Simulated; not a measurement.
# Ge2W: bonding charge in real space, part 2 of 2

Aim: see in Ge2W how the density differs from that of free atoms, which states sit where, how the functional moves the density, where a hole goes and how the density follows a moved atom. The geometry is as listed and is not relaxed.

DFT PBE, scalar-relativistic, plane waves, PAW. The steps go on from the part before.

### Step 6. Removing 0.2 electron a cell

The COD entry's cell or inner coordinates are ideal or old and differ from later refinements, so a difference from it is no clean test against experiment.

A uniform background keeps the cell neutral, and the atoms stay fixed.

Input file input.yaml:

```yaml
crystal:
  lattice:
    - [0.0, -3.32, 0.0]
    - [3.32, 0.0, 0.0]
    - [-1.66, 1.66, 4.096]
  atoms:
    - { symbol: Ge, position: [0.3333, 0.3333, 0.6666] }
    - { symbol: Ge, position: [0.6667, 0.6667, 0.3334] }
    - { symbol: W, position: [0.0, 0.0, 0.0] }
total_charge: 0.2
basis:
  ecutwfc: 420
  fft_grid_basis: typed
kpoints:
  mp_grid: { grid: [12, 12, 12] }
hamiltonian:
  xc: pbe
  pseudopotentials: { kind: paw }
scf:
  occupations: { method: gaussian, width: 0.05 }
output:
  forces: true
  stress: true
  eigenvalues: true
  bader: true
  write_density: true
  volumetric_format: npy
```

Run with:

```bash
$ dft run input.yaml --threads 1 --pin off --max-ram 2560MiB --backend cpu --events-out ev --progress --plain --runs-dir out
```

Log (excerpt; [...] marks lines left out):

```text
Warning: RAYON_NUM_THREADS=1 ignored (pool sized by the plan → 1); use --threads N
[...]
Pseudopotentials: kind: paw
Pseudopotential: Ge, paw, valence charge 14, recommended cutoff 420 eV (normal), Ge.paw
Pseudopotential: W, paw, valence charge 14, recommended cutoff 420 eV (normal), W.paw
Functional definition: PBE
[...]
Crystal: 3 atoms, lattice volume = 45.148 Å³
Basis set: ecut = 420 eV, 897 PW (Γ), exchange–correlation on 48×48×64 points (8 copies of the dense FFT grid, shifted against one another)
Bands: 26, of which v1, the nominal top of the filled ones, is band 21 counted from 1 (20 counted from 0)
Symmetry: 16 space group operations
Space group: I4/mmm (ITA 139), of the structure as read, at distance tolerance 3.6e-5 Å
k-points: 163 of 1728
[...]
SCF iter   1: F=—  HF=-18978.127857 eV  |F-HF|=—  |Δ(HF+E_count)|=         —  Δρ=1.96e-2  dr2=9.90e-2  ethr=1.77e-3  ⟨swp⟩=5.8  Hψ=19017  notcnv=0
[...]
SCF iter   7: F=-18978.077135 eV  HF=-18978.077135 eV  |F-HF|=4.17e-9  |Δ(HF+E_count)|=   1.21e-7  Δρ=4.87e-6  dr2=1.34e-8  ethr=2.39e-10  ⟨swp⟩=8.3  Hψ=15513  notcnv=0
[...]
SCF converged after 7 iterations
Free energy (F): -18978.077135 eV
[...]
E sigma→0 (E₀):  -18978.076520 eV
Entropy (-TS):   -0.001229 eV (-0.410 meV/atom)
Fermi energy:    17.596300 eV
[...]
--- Forces (eV/Å), atoms counted from 1 ---
  atom   1  Ge     0.00000000    -0.00000000     0.56612315
  atom   2  Ge     0.00000000     0.00000000    -0.56612315
  atom   3  W     -0.00000000     0.00000000     0.00000000
[...]
--- Stress (GPa, compression-positive) ---
        6.327568       0.000000       0.000000
        0.000000       6.327568       0.000000
        0.000000       0.000000       7.850554
  P = ⅓ Tr σ = 6.8352 GPa (68.352 kbar)
--- Band table (eV; the first three rows and the last of 163) ---
[... band rows left out ...]
[...]
--- Bader charges: 3 sites ---
  site symbol  charge [e]  shift [e]
     0     Ge     -0.0989     0.0001
     1     Ge     -0.0989     0.0001
     2      W      0.3979     0.0003
  estimated error of the sums over rays = 7.7e-4 e
```

It took 60 s on 1 thread of Arm Neoverse N1, shared host; peak memory 0.41 GiB.

Change of density for each electron removed.

Density after less before, for each carrier, in a lattice plane of the grid's cell (edges 3.32 and 4.72 Å, at 0.000 of the third edge), which holds W.

Ten even steps from ' ' (-65.01 × 10⁻³ per Å³) to '@' (-9.36 × 10⁻³ per Å³):
```
%%##****%%@@@@@@@@@@@@%%****##%%
==::::++%%@@@@@@@@@@%%**--::--++
    --**%%@@@@@@@@@@##++::      
::--++##%%@@@@@@@@%%##++--::....
++**####%%%%@@%%%%####**++++++++
########%%%%%%%%################
########################%%%%%%%%
####################%%%%%%%%%%%%
####################%%%%%%%%%%%%
####%%%%%%%%%%######%%%%%%%%%%##
##%%%%%%%%%%%%##################
##%%%%%%%%%%%%##################
##%%%%%%%%######################
##################%%%%%%%%######
++++++++++**####%%%%@@%%%%####**
::....::--++##%%@@@@@@@@%%##++--
        ::++##@@@@@@@@@@%%**--  
==++--::--**%%@@@@@@@@@@%%++::::
%%%%##****%%@@@@@@@@@@@@%%****##
##%%@@%%%%@@@@@@@@@@@@@@%%%%@@%%
```
Columns run along the first of these edges and rows up along the second, over one cell in 16 and 20 even steps from the bottom left corner. Atoms in the plane (fractional): W at (0.00, 0.00).

> Where does the doped charge go?

In space (atomic cells sized by Bader volumes, not orbital character) the change of density that the hole brings, screening included, divides as Ge about 60 % and W about 40 %; this need not match the band edge's orbital character.
Outside the cores it is densest at the edge of the W core regions.
There is almost no counter-flow of charge.

### Step 7. Moving W3 by 0.10 Å

The shift is (-0.020, -0.095, -0.022) Å; all periodic copies of the atom move with it.

Input file input.yaml:

```yaml
crystal:
  lattice:
    - [0.0, -3.32, 0.0]
    - [3.32, 0.0, 0.0]
    - [-1.66, 1.66, 4.096]
  atoms:
    - { symbol: Ge, position: [0.3333, 0.3333, 0.6666] }
    - { symbol: Ge, position: [0.6667, 0.6667, 0.3334] }
    - { symbol: W, position: [0.0259761373, -0.0088525631, -0.0054686441] }
basis:
  ecutwfc: 420
  fft_grid_basis: typed
kpoints:
  mp_grid: { grid: [12, 12, 12] }
hamiltonian:
  xc: pbe
  pseudopotentials: { kind: paw }
scf:
  occupations: { method: gaussian, width: 0.05 }
output:
  forces: true
  stress: true
  eigenvalues: true
  bader: true
  write_density: true
  volumetric_format: npy
```

Run with:

```bash
$ dft run input.yaml --threads 1 --pin off --max-ram 2560MiB --backend cpu --events-out ev --progress --plain --runs-dir out
```

Log (excerpt; [...] marks lines left out):

```text
Warning: RAYON_NUM_THREADS=1 ignored (pool sized by the plan → 1); use --threads N
[...]
[... 4 set-up lines as earlier in the session ...]
[...]
Crystal: 3 atoms, lattice volume = 45.148 Å³
Basis set: ecut = 420 eV, 897 PW (Γ), exchange–correlation on 48×48×64 points (8 copies of the dense FFT grid, shifted against one another)
Bands: 26, of which v1, the nominal top of the filled ones, is band 21 counted from 1 (20 counted from 0)
Symmetry: 1 space group operations
Space group: P1 (ITA 1), of the structure as read, at distance tolerance 3.6e-5 Å
k-points: 868 of 1728 (time reversal used)
[...]
SCF converged after 6 iterations
Free energy (F): -18974.494769 eV
[...]
E sigma→0 (E₀):  -18974.494174 eV
Entropy (-TS):   -0.001190 eV (-0.397 meV/atom)
Fermi energy:    17.810397 eV
[...]
--- Forces (eV/Å), atoms counted from 1 ---
  atom   1  Ge    -0.09064165    -0.40400026     0.40675931
  atom   2  Ge    -0.07563698    -0.33557226    -0.65098808
  atom   3  W      0.16627915     0.73957719     0.24422764
[...]
--- Stress (GPa, compression-positive) ---
        4.895660       0.310869       0.055742
        0.310869       4.494916       0.251549
        0.055742       0.251549       4.985876
  P = ⅓ Tr σ = 4.7922 GPa (47.922 kbar)
--- Band table (eV; the first three rows and the last of 868) ---
[... band rows left out ...]
[...]
--- Bader charges: 3 sites ---
  site symbol  charge [e]  shift [e]
     0     Ge     -0.1569     0.0002
     1     Ge     -0.1481     0.0002
     2      W      0.3050     0.0004
  estimated error of the sums over rays = 9.1e-4 e
```

Wall time 3.3 min (1 thread of Arm Neoverse N1, shared host); peak memory 1.1 GiB.

Change of the density less the rigid motion of the neutral atom's own density.

About 0.11 e is rearranged in the cell. The largest gain outside the cores, 0.03 e/Å³, lies at the edge of the W core regions, and the largest loss, 0.03 e/Å³, at the edge of the W core regions.

The force on it changes by 0.79 eV/Å along the move, against it: a stiffness of about 7.9 eV/Å² for this sublattice shift.

### Step 8. What came out

What follows sums up all 2 parts.

```
                         quantity                                          value
                  gap on the mesh                                   none (metal)
                         pressure                                        4.2 GPa
                    Bader charges                            Ge -0.15, W +0.31 e
    the states at the Fermi level                   W 5d (75 %) and Ge 4p (20 %)
                         with LDA  gap none (metal), -6.1 GPa, 57 s against 63 s
stiffness against the shift of W3                                      7.9 eV/Å²
```

**Reading.** Ge–Ge (2.72 Å): Δρ is +0.02 e/Å³ at the midpoint. Ge–W (2.72 Å): Δρ is +0.05 e/Å³ at the midpoint. LDA has more density at the edge of the Ge core regions (up to 0.01 e/Å³) and less 1.6 Å from a W nucleus (by 0.005 e/Å³). In space (atomic cells sized by Bader volumes, not orbital character) the change of density that the hole brings, screening included, divides as Ge about 60 % and W about 40 %; this need not match the band edge's orbital character. The runs treat W without spin-orbit coupling.
